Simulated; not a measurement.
**WSe2: interstitial H**

Aim: put interstitial H into a supercell of WSe2 (P6_3/mmc host), relax it, and see where its spin, its levels and any extra charge sit.

Method: DFT PBE, scalar-relativistic, plane waves, PAW.

**1. The structure to begin with**

It takes space group P6_3/mmc (No. 194, hexagonal). The conventional cell has a = 3.290 Å, b = 3.290 Å, c = 12.970 Å, α = 90.00°, β = 90.00°, γ = 120.00°. W (site symmetry -6m2) is surrounded by 6 Se at 2.53 Å. Se (site symmetry 3m) is surrounded by 3 W at 2.53 Å.

As a file:

```cif
data_structure
_symmetry_space_group_name_H-M 'P 1'
_symmetry_Int_Tables_number 1
_cell_length_a 9.8700
_cell_length_b 9.8700
_cell_length_c 12.9700
_cell_angle_alpha 90.000
_cell_angle_beta 90.000
_cell_angle_gamma 120.000
_cell_volume 1094.22
loop_
_atom_site_label
_atom_site_type_symbol
_atom_site_fract_x
_atom_site_fract_y
_atom_site_fract_z
_atom_site_occupancy
W1 W 0.11111 0.22222 0.25000 1
W2 W 0.11111 0.55556 0.25000 1
W3 W 0.11111 0.88889 0.25000 1
W4 W 0.44444 0.22222 0.25000 1
W5 W 0.44444 0.55556 0.25000 1
W6 W 0.44444 0.88889 0.25000 1
W7 W 0.77778 0.22222 0.25000 1
W8 W 0.77778 0.55556 0.25000 1
W9 W 0.77778 0.88889 0.25000 1
W10 W 0.22222 0.11111 0.75000 1
W11 W 0.22222 0.44444 0.75000 1
W12 W 0.22222 0.77778 0.75000 1
W13 W 0.55556 0.11111 0.75000 1
W14 W 0.55556 0.44444 0.75000 1
W15 W 0.55556 0.77778 0.75000 1
W16 W 0.88889 0.11111 0.75000 1
W17 W 0.88889 0.44444 0.75000 1
W18 W 0.88889 0.77778 0.75000 1
Se1 Se 0.11111 0.22222 0.62100 1
Se2 Se 0.11111 0.55556 0.62100 1
Se3 Se 0.11111 0.88889 0.62100 1
Se4 Se 0.44444 0.22222 0.62100 1
Se5 Se 0.44444 0.55556 0.62100 1
Se6 Se 0.44444 0.88889 0.62100 1
Se7 Se 0.77778 0.22222 0.62100 1
Se8 Se 0.77778 0.55556 0.62100 1
Se9 Se 0.77778 0.88889 0.62100 1
Se10 Se 0.22222 0.11111 0.12100 1
Se11 Se 0.22222 0.44444 0.12100 1
Se12 Se 0.22222 0.77778 0.12100 1
Se13 Se 0.55556 0.11111 0.12100 1
Se14 Se 0.55556 0.44444 0.12100 1
Se15 Se 0.55556 0.77778 0.12100 1
Se16 Se 0.88889 0.11111 0.12100 1
Se17 Se 0.88889 0.44444 0.12100 1
Se18 Se 0.88889 0.77778 0.12100 1
Se19 Se 0.11111 0.22222 0.87900 1
Se20 Se 0.11111 0.55556 0.87900 1
Se21 Se 0.11111 0.88889 0.87900 1
Se22 Se 0.44444 0.22222 0.87900 1
Se23 Se 0.44444 0.55556 0.87900 1
Se24 Se 0.44444 0.88889 0.87900 1
Se25 Se 0.77778 0.22222 0.87900 1
Se26 Se 0.77778 0.55556 0.87900 1
Se27 Se 0.77778 0.88889 0.87900 1
Se28 Se 0.22222 0.11111 0.37900 1
Se29 Se 0.22222 0.44444 0.37900 1
Se30 Se 0.22222 0.77778 0.37900 1
Se31 Se 0.55556 0.11111 0.37900 1
Se32 Se 0.55556 0.44444 0.37900 1
Se33 Se 0.55556 0.77778 0.37900 1
Se34 Se 0.88889 0.11111 0.37900 1
Se35 Se 0.88889 0.44444 0.37900 1
Se36 Se 0.88889 0.77778 0.37900 1
```

The runs take a perfect supercell of 54 atoms; the defect goes to fractional position (0.500, 0.583, 0.083).

**2. The perfect supercell**

Contents of input.yaml:

```yaml
crystal:
  lattice:
    - [9.87, 0.0, 0.0]
    - [-4.935, 8.547671, 0.0]
    - [0.0, 0.0, 12.97]
  atoms:
    - { symbol: W, position: [0.111111, 0.222222, 0.25] }
    - { symbol: W, position: [0.111111, 0.555556, 0.25] }
    - { symbol: W, position: [0.111111, 0.888889, 0.25] }
    - { symbol: W, position: [0.444444, 0.222222, 0.25] }
    - { symbol: W, position: [0.444444, 0.555556, 0.25] }
    - { symbol: W, position: [0.444444, 0.888889, 0.25] }
    - { symbol: W, position: [0.777778, 0.222222, 0.25] }
    - { symbol: W, position: [0.777778, 0.555556, 0.25] }
    - { symbol: W, position: [0.777778, 0.888889, 0.25] }
    - { symbol: W, position: [0.222222, 0.111111, 0.75] }
    - { symbol: W, position: [0.222222, 0.444444, 0.75] }
    - { symbol: W, position: [0.222222, 0.777778, 0.75] }
    - { symbol: W, position: [0.555556, 0.111111, 0.75] }
    - { symbol: W, position: [0.555556, 0.444444, 0.75] }
    - { symbol: W, position: [0.555556, 0.777778, 0.75] }
    - { symbol: W, position: [0.888889, 0.111111, 0.75] }
    - { symbol: W, position: [0.888889, 0.444444, 0.75] }
    - { symbol: W, position: [0.888889, 0.777778, 0.75] }
    - { symbol: Se, position: [0.111111, 0.222222, 0.621] }
    - { symbol: Se, position: [0.111111, 0.555556, 0.621] }
    - { symbol: Se, position: [0.111111, 0.888889, 0.621] }
    - { symbol: Se, position: [0.444444, 0.222222, 0.621] }
    - { symbol: Se, position: [0.444444, 0.555556, 0.621] }
    - { symbol: Se, position: [0.444444, 0.888889, 0.621] }
    - { symbol: Se, position: [0.777778, 0.222222, 0.621] }
    - { symbol: Se, position: [0.777778, 0.555556, 0.621] }
    - { symbol: Se, position: [0.777778, 0.888889, 0.621] }
    - { symbol: Se, position: [0.222222, 0.111111, 0.121] }
    - { symbol: Se, position: [0.222222, 0.444444, 0.121] }
    - { symbol: Se, position: [0.222222, 0.777778, 0.121] }
    - { symbol: Se, position: [0.555556, 0.111111, 0.121] }
    - { symbol: Se, position: [0.555556, 0.444444, 0.121] }
    - { symbol: Se, position: [0.555556, 0.777778, 0.121] }
    - { symbol: Se, position: [0.888889, 0.111111, 0.121] }
    - { symbol: Se, position: [0.888889, 0.444444, 0.121] }
    - { symbol: Se, position: [0.888889, 0.777778, 0.121] }
    - { symbol: Se, position: [0.111111, 0.222222, 0.879] }
    - { symbol: Se, position: [0.111111, 0.555556, 0.879] }
    - { symbol: Se, position: [0.111111, 0.888889, 0.879] }
    - { symbol: Se, position: [0.444444, 0.222222, 0.879] }
    - { symbol: Se, position: [0.444444, 0.555556, 0.879] }
    - { symbol: Se, position: [0.444444, 0.888889, 0.879] }
    - { symbol: Se, position: [0.777778, 0.222222, 0.879] }
    - { symbol: Se, position: [0.777778, 0.555556, 0.879] }
    - { symbol: Se, position: [0.777778, 0.888889, 0.879] }
    - { symbol: Se, position: [0.222222, 0.111111, 0.379] }
    - { symbol: Se, position: [0.222222, 0.444444, 0.379] }
    - { symbol: Se, position: [0.222222, 0.777778, 0.379] }
    - { symbol: Se, position: [0.555556, 0.111111, 0.379] }
    - { symbol: Se, position: [0.555556, 0.444444, 0.379] }
    - { symbol: Se, position: [0.555556, 0.777778, 0.379] }
    - { symbol: Se, position: [0.888889, 0.111111, 0.379] }
    - { symbol: Se, position: [0.888889, 0.444444, 0.379] }
    - { symbol: Se, position: [0.888889, 0.777778, 0.379] }
basis:
  ecutwfc: 420
  fft_grid_basis: typed
kpoints:
  mp_grid: { grid: [3, 3, 1] }
hamiltonian:
  xc: pbe
  pseudopotentials: { kind: paw }
scf:
  occupations: { method: gaussian, width: 0.05 }
output:
  forces: true
  stress: false
  eigenvalues: true
  bader: false
  write_density: true
  volumetric_format: npy
```

The run is started by

```sh
> dft run input.yaml --threads 8 --pin off --max-ram 16384MiB --backend cpu --events-out ev --progress --plain --runs-dir out
```

Log, cut to the lines that bear on the results:

```text
Warning: the atoms were moved onto the symmetric positions of the space group found under crystal.symmetry.tolerance 1.0e-5 (fractional; no operation is sought that the atoms, as they stand in a round, miss by more than twice it, and no atom is moved by as much as it), and the run uses [...]
Warning: RAYON_NUM_THREADS=8 ignored (pool sized by the plan → 8); use --threads N
[...]
Pseudopotentials: kind: paw
Pseudopotential: W, paw, valence charge 14, recommended cutoff 420 eV (normal), W.paw
Pseudopotential: Se, paw, valence charge 16, recommended cutoff 420 eV (normal), Se.paw
Functional definition: PBE
[...]
Crystal: 54 atoms, lattice volume = 1094.221 Å³
Basis set: ecut = 420 eV, 21415 PW (Γ), exchange–correlation on 144×144×180 points (8 copies of the dense FFT grid, shifted against one another)
[...]
k-points: 3 of 9
[...]
SCF iter   1: F=—  HF=-383842.368751 eV  |F-HF|=—  |Δ(HF+E_count)|=         —  Δρ=4.36e-3  dr2=5.19e-2  ethr=1.77e-3  ⟨swp⟩=6.0  Hψ=5995  notcnv=0  defer=18
[...]
SCF iter   8: F=-383842.481253 eV  HF=-383842.481253 eV  |F-HF|=1.54e-8  |Δ(HF+E_count)|=   1.82e-7  Δρ=8.44e-7  dr2=7.41e-9  ethr=1.21e-11  ⟨swp⟩=7.0  Hψ=5570  notcnv=0
[...]
SCF converged after 8 iterations
Free energy (F): -383842.481253 eV
[...]
E sigma→0 (E₀):  -383842.481253 eV
Fermi energy:    13.492033 eV
[...]
--- Forces (eV/Å), atoms counted from 1 ---
  atom   1  W     -0.00000000     0.00000000     0.00000000
  atom   2  W     -0.00000000     0.00000000     0.00000000
  atom   3  W     -0.00000000     0.00000000     0.00000000
  atom   4  W     -0.00000000     0.00000000     0.00000000
  atom   5  W     -0.00000000     0.00000000     0.00000000
  atom   6  W     -0.00000000     0.00000000     0.00000000
  atom   7  W      0.00000000     0.00000000     0.00000000
  atom   8  W     -0.00000000     0.00000000     0.00000000
[...]
--- Band table (eV) ---
[...]
```

It took 24 s on 8 threads of Arm Neoverse V1, shared host; peak memory 6.6 GiB.

**3. Relaxing the defect cell**

Atoms within 3.2 Å of the site are nudged at random by about 0.03 Å, and the nearest get small starting moments, so that symmetry and spin can break.

input.yaml: that of step 2 with these lines changed.

```diff
@@ -10,3 +10,3 @@
     - { symbol: W, position: [0.444444, 0.222222, 0.25] }
-    - { symbol: W, position: [0.444444, 0.555556, 0.25] }
+    - { symbol: W, position: [0.4448724819, 0.55486685, 0.2489665697], spin: 0.5 }
     - { symbol: W, position: [0.444444, 0.888889, 0.25] }
@@ -34,7 +34,7 @@
     - { symbol: Se, position: [0.222222, 0.111111, 0.121] }
-    - { symbol: Se, position: [0.222222, 0.444444, 0.121] }
+    - { symbol: Se, position: [0.2183048502, 0.4441505269, 0.1192571648] }
     - { symbol: Se, position: [0.222222, 0.777778, 0.121] }
     - { symbol: Se, position: [0.555556, 0.111111, 0.121] }
-    - { symbol: Se, position: [0.555556, 0.444444, 0.121] }
-    - { symbol: Se, position: [0.555556, 0.777778, 0.121] }
+    - { symbol: Se, position: [0.5531658614, 0.4419384695, 0.1190007608], spin: 0.5 }
+    - { symbol: Se, position: [0.5569507348, 0.7803977055, 0.1189811552], spin: 0.5 }
     - { symbol: Se, position: [0.888889, 0.111111, 0.121] }
@@ -46,3 +46,3 @@
     - { symbol: Se, position: [0.444444, 0.222222, 0.879] }
-    - { symbol: Se, position: [0.444444, 0.555556, 0.879] }
+    - { symbol: Se, position: [0.4403040381, 0.5546429269, 0.8806056672] }
     - { symbol: Se, position: [0.444444, 0.888889, 0.879] }
@@ -60,2 +60,5 @@
     - { symbol: Se, position: [0.888889, 0.777778, 0.379] }
+    - { symbol: H, position: [0.5043631421, 0.5823793193, 0.0802112368], spin: 0.5 }
+magnetization:
+  spin_polarized: true
 basis:
@@ -73,5 +76,10 @@
   stress: false
-  eigenvalues: true
+  eigenvalues: false
   bader: false
-  write_density: true
+  write_density: false
   volumetric_format: npy
+  populations: true
+relax:
+  adjacent_minimum: "off"
+  max_steps: 30
+  f_tol: 0.05
```

The run is started by

```sh
> dft run input.yaml --threads 8 --pin off --max-ram 16384MiB --backend cpu --events-out ev --progress --plain --runs-dir out
```

Log:

```text
settings of this run that can trade accuracy for cost: output.eigenvalues: false. Do not mix this run's numbers with those of runs without the same settings; the input reference describes each key
Warning: RAYON_NUM_THREADS=8 ignored (pool sized by the plan → 8); use --threads N
Engine: dft, aarch64-unknown-linux-gnu
Pseudopotentials: kind: paw
Pseudopotential: W, paw, valence charge 14, recommended cutoff 420 eV (normal), W.paw
Pseudopotential: Se, paw, valence charge 16, recommended cutoff 420 eV (normal), Se.paw
Pseudopotential: H, paw, valence charge 1, recommended cutoff 420 eV (normal), H.paw
Functional definition: PBE
  parameter kappa = 0.804
  parameter beta = 0.06672455060314922
  exchange = pbe_x(kappa = kappa, mu = beta*pi^2/3)
  correlation = pbe_c(beta = beta)
Crystal: 55 atoms, lattice volume = 1094.221 Å³
Basis set: ecut = 420 eV, 21415 PW (Γ), exchange–correlation on 144×144×180 points (8 copies of the dense FFT grid, shifted against one another)
Bands: 499, of which v1, the nominal top of the filled ones, is band 415 counted from 1 (414 counted from 0)
Symmetry: 1 space group operations
Space group: P1 (ITA 1), of the structure as read, at distance tolerance 1.0e-4 Å
Magnetic group: BNS 1.1 (UNI 1), of the structure as read, at distance tolerance 1.0e-4 Å
k-points: 5 of 9 (time reversal used)
Non-local potential: W, projectors of the file, l = 0: 3, l = 1: 2, l = 2: 2, l = 3: 1
Non-local potential: Se, projectors of the file, l = 0: 2, l = 1: 2, l = 2: 3, l = 3: 1
Non-local potential: H, projectors of the file, l = 0: 2, l = 1: 1
PAW form: soft (Blöchl's): semilocal exchange-correlation on the pseudo side does not see the compensation charge
PAW one-centre angular grid: W, 590 points (default); XC on 64 Gauss nodes
PAW one-centre angular grid: Se, 590 points (default); XC on 64 Gauss nodes
PAW one-centre angular grid: H, 110 points (default); XC on 64 Gauss nodes
Starting moments: Σ|m| = 2 μB on 4 of 55 sites
Initial wavefunctions: pseudopotential atomic-orbital guess
Functional: x = pbe(κ = 0.804, μ = 0.2195149727645171), c = pbe(β = 0.06672455060314922)
iter 1 solved again at ethr=2.16e-3 eV; its pass at ethr=3.10e-3 eV (dr2=1.79e1 eV) is discarded
SCF iter   1: F=—  HF=-383859.158751 eV  |F-HF|=—  |Δ(HF+E_count)|=         —  Δρ=1.71e-2 (↑1.71e-2 ↓1.69e-2)  dr2=1.80e1  dr2_m=1.09e-1  M=0.871 μB ∫|m|=1.134 μB  β_m=0.30  ethr=2.16e-3  ⟨swp⟩=1.4  Hψ=24604  notcnv=0
Mixer restart at iter 1: flushing history
preconditioner: auto → Kerker (q_TF=auto, 2.605 Å⁻¹)  [metal: Δε(μ)=0.030 eV  Ē_g=8.911 eV  σ=0.050 eV  W_gap=0.33  n_scr=316 (ndim 8)  ℏωp=20.2 eV  f_vac=0.021  D(μ)=4.68/eV (n_scr^D=8)]
spin=Collinear: Kerker preconditioning applied to the charge; magnetization (m = ρ↑ − ρ↓) channel mixes plain (no charge-response kernel on spin).
SCF iter   2: F=—  HF=-383858.076151 eV  |F-HF|=—  |Δ(HF+E_count)|=    1.08e0  Δρ=1.31e-2 (↑1.31e-2 ↓1.30e-2)  dr2=1.31e1  dr2_m=6.70e-2  M=0.801 μB ∫|m|=1.031 μB  β_m=0.65  ethr=2.16e-3  ⟨swp⟩=2.0  Hψ=5719  notcnv=0
SCF iter   3: F=—  HF=-383856.122053 eV  |F-HF|=—  |Δ(HF+E_count)|=    1.95e0  Δρ=3.20e-3 (↑3.09e-3 ↓3.20e-3)  dr2=1.98e0  dr2_m=1.79e-3  M=0.576 μB ∫|m|=0.710 μB  β_m=0.71  ethr=1.59e-3  ⟨swp⟩=2.3  Hψ=7093  notcnv=0
SCF iter   4: F=—  HF=-383855.801219 eV  |F-HF|=—  |Δ(HF+E_count)|=   3.21e-1  Δρ=1.72e-3 (↑1.72e-3 ↓1.70e-3)  dr2=5.13e-1  dr2_m=6.80e-4  M=0.482 μB ∫|m|=0.596 μB  β_m=0.78  ethr=2.39e-4  ⟨swp⟩=2.2  Hψ=6751  notcnv=0  defer=459
SCF iter   5: F=—  HF=-383855.763644 eV  |F-HF|=—  |Δ(HF+E_count)|=   3.76e-2  Δρ=9.57e-4 (↑9.57e-4 ↓8.90e-4)  dr2=1.10e-1  dr2_m=1.80e-4  M=0.423 μB ∫|m|=0.506 μB  β_m=0.79  ethr=6.19e-5  ⟨swp⟩=2.0  Hψ=8530  notcnv=0  defer=689
SCF iter   6: F=—  HF=-383855.776806 eV  |F-HF|=—  |Δ(HF+E_count)|=         —  Δρ=6.24e-4 (↑6.24e-4 ↓4.87e-4)  dr2=4.80e-2  dr2_m=2.38e-4  M=0.362 μB ∫|m|=0.423 μB  β_m=0.79  ethr=1.33e-5  ⟨swp⟩=2.0  Hψ=9059  notcnv=0  defer=736
[... 132 lines left out ...]
    - { symbol: Se, position: [0.21895691932880784, 0.4419094539341539, 0.1213816648878272] }
    - { symbol: Se, position: [0.22132817487455855, 0.7767520222176336, 0.12255265846687545] }
    - { symbol: Se, position: [0.5519048439677321, 0.10731692463977123, 0.12254725308739114] }
    - { symbol: Se, position: [0.5533808082084377, 0.4411061058844064, 0.12161484922280386] }
    - { symbol: Se, position: [0.5572689882467262, 0.7713156697027604, 0.11680709655320241] }
    - { symbol: Se, position: [0.886684063717766, 0.10964682615815584, 0.12138671411553989] }
    - { symbol: Se, position: [0.8866701279394205, 0.44195766294021344, 0.12211732189087868] }
    - { symbol: Se, position: [0.8875375153136056, 0.7752815126699852, 0.12163321356862822] }
    - { symbol: Se, position: [0.10839438135742738, 0.22028300005525875, 0.8797892956581819] }
    - { symbol: Se, position: [0.10846165959343762, 0.5533153909605285, 0.8799315202333478] }
    - { symbol: Se, position: [0.10868130934264886, 0.8868233640956902, 0.8799261833520631] }
    - { symbol: Se, position: [0.441850884055325, 0.21999540246700702, 0.8799255308748797] }
    - { symbol: Se, position: [0.4414750244527702, 0.5528879813533755, 0.8794697908428005] }
    - { symbol: Se, position: [0.44194641101645576, 0.8867282482906368, 0.8799443547569112] }
    - { symbol: Se, position: [0.7753411291990338, 0.22020529051180537, 0.879939394462456] }
    - { symbol: Se, position: [0.7750460480828627, 0.553616103960444, 0.8801511024149946] }
    - { symbol: Se, position: [0.7757768714133073, 0.8872002035605875, 0.879466249981178] }
    - { symbol: Se, position: [0.21949439421078526, 0.10916520400763413, 0.38142488691370063] }
    - { symbol: Se, position: [0.22011684666298686, 0.4423397443555348, 0.38057399989214274] }
    - { symbol: Se, position: [0.21847129383738884, 0.7755283646538642, 0.3827535790694404] }
    - { symbol: Se, position: [0.5531127736193648, 0.11018065025550206, 0.3827488070732036] }
    - { symbol: Se, position: [0.553013824898976, 0.4431324185289159, 0.3809406003415346] }
    - { symbol: Se, position: [0.5532594333721595, 0.7753744172046846, 0.3801742146067874] }
    - { symbol: Se, position: [0.8862782049539218, 0.10849824876533047, 0.38059551850651674] }
    - { symbol: Se, position: [0.8866550242195683, 0.4419973374326608, 0.3806744561531733] }
    - { symbol: Se, position: [0.8855143976820143, 0.7756379520744439, 0.3809637548263231] }
    - { symbol: H, position: [0.6286478933396396, 0.7004544890051111, 0.030616268431021318] }
--- Löwdin populations: 55 sites ---
  site symbol       q [e]    m [muB]
     0      W     13.6120     0.0078
     1      W     13.6137     0.0043
     2      W     13.6149     0.0490
     3      W     13.6149     0.0489
     4      W     13.6297     0.0005
     5      W     13.6272     0.3555
     6      W     13.6137     0.0042
     7      W     13.6156     0.0035
     8      W     13.6297     0.0007
     9      W     13.6136     0.0052
    10      W     13.6158     0.0261
    11      W     13.6133     0.0049
    12      W     13.6133     0.0049
    13      W     13.6147     0.0011
    14      W     13.6163     0.0034
    15      W     13.6158     0.0263
    16      W     13.6145     0.0160
    17      W     13.6147     0.0011
    18     Se     16.0908     0.0003
    19     Se     16.0906     0.0005
    20     Se     16.0923     0.0020
    21     Se     16.0923     0.0019
    22     Se     16.0918     0.0002
    23     Se     16.0937     0.0030
    24     Se     16.0906     0.0005
    25     Se     16.0911     0.0003
    26     Se     16.0918     0.0002
    27     Se     16.0923    -0.0008
    28     Se     16.0929     0.0131
    29     Se     16.0966     0.0068
    30     Se     16.0966     0.0069
    31     Se     16.0827     0.0021
    32     Se     15.9689     0.0467
    33     Se     16.0929     0.0131
    34     Se     16.0921     0.0008
    35     Se     16.0826     0.0020
    36     Se     16.0933     0.0013
    37     Se     16.0933     0.0004
    38     Se     16.0927     0.0016
    39     Se     16.0926     0.0016
    40     Se     16.0891     0.0028
    41     Se     16.0972     0.0024
    42     Se     16.0933     0.0004
    43     Se     16.0915     0.0011
    44     Se     16.0890     0.0028
    45     Se     16.0903     0.0018
    46     Se     16.0919     0.0149
    47     Se     16.0826     0.0093
    48     Se     16.0826     0.0094
    49     Se     16.0898     0.0008
    50     Se     16.0898    -0.0002
    51     Se     16.0919     0.0149
    52     Se     16.0945     0.0012
    53     Se     16.0898     0.0008
    54      H      1.0323     0.2313
  spilling = 0.004471 (of n_electrons = 829.000000)
settings of this run that can trade accuracy for cost: output.eigenvalues: false. Do not mix this run's numbers with those of runs without the same settings; the input reference describes each key
```

Run time: 56 min. Hardware: 8 threads of Arm Neoverse V1, shared host; peak memory 9.9 GiB.

```
step  energy from step 1 (eV)  largest force component (eV/Å)
   1                    0.000                           0.921
   2                   -0.082                           0.644
   3                   -0.183                           0.188
   4                   -0.194                           0.134
   5                   -0.203                           0.176
   6                   -0.255                           0.512
   7                   -0.356                           0.537
   8                   -0.441                           0.625
   9                   -0.555                           0.207
  10                   -0.590                           0.380
  11                   -0.637                           0.209
  12                   -0.646                           0.089
  13                   -0.647                           0.010
```

[end of part 1 of 4]
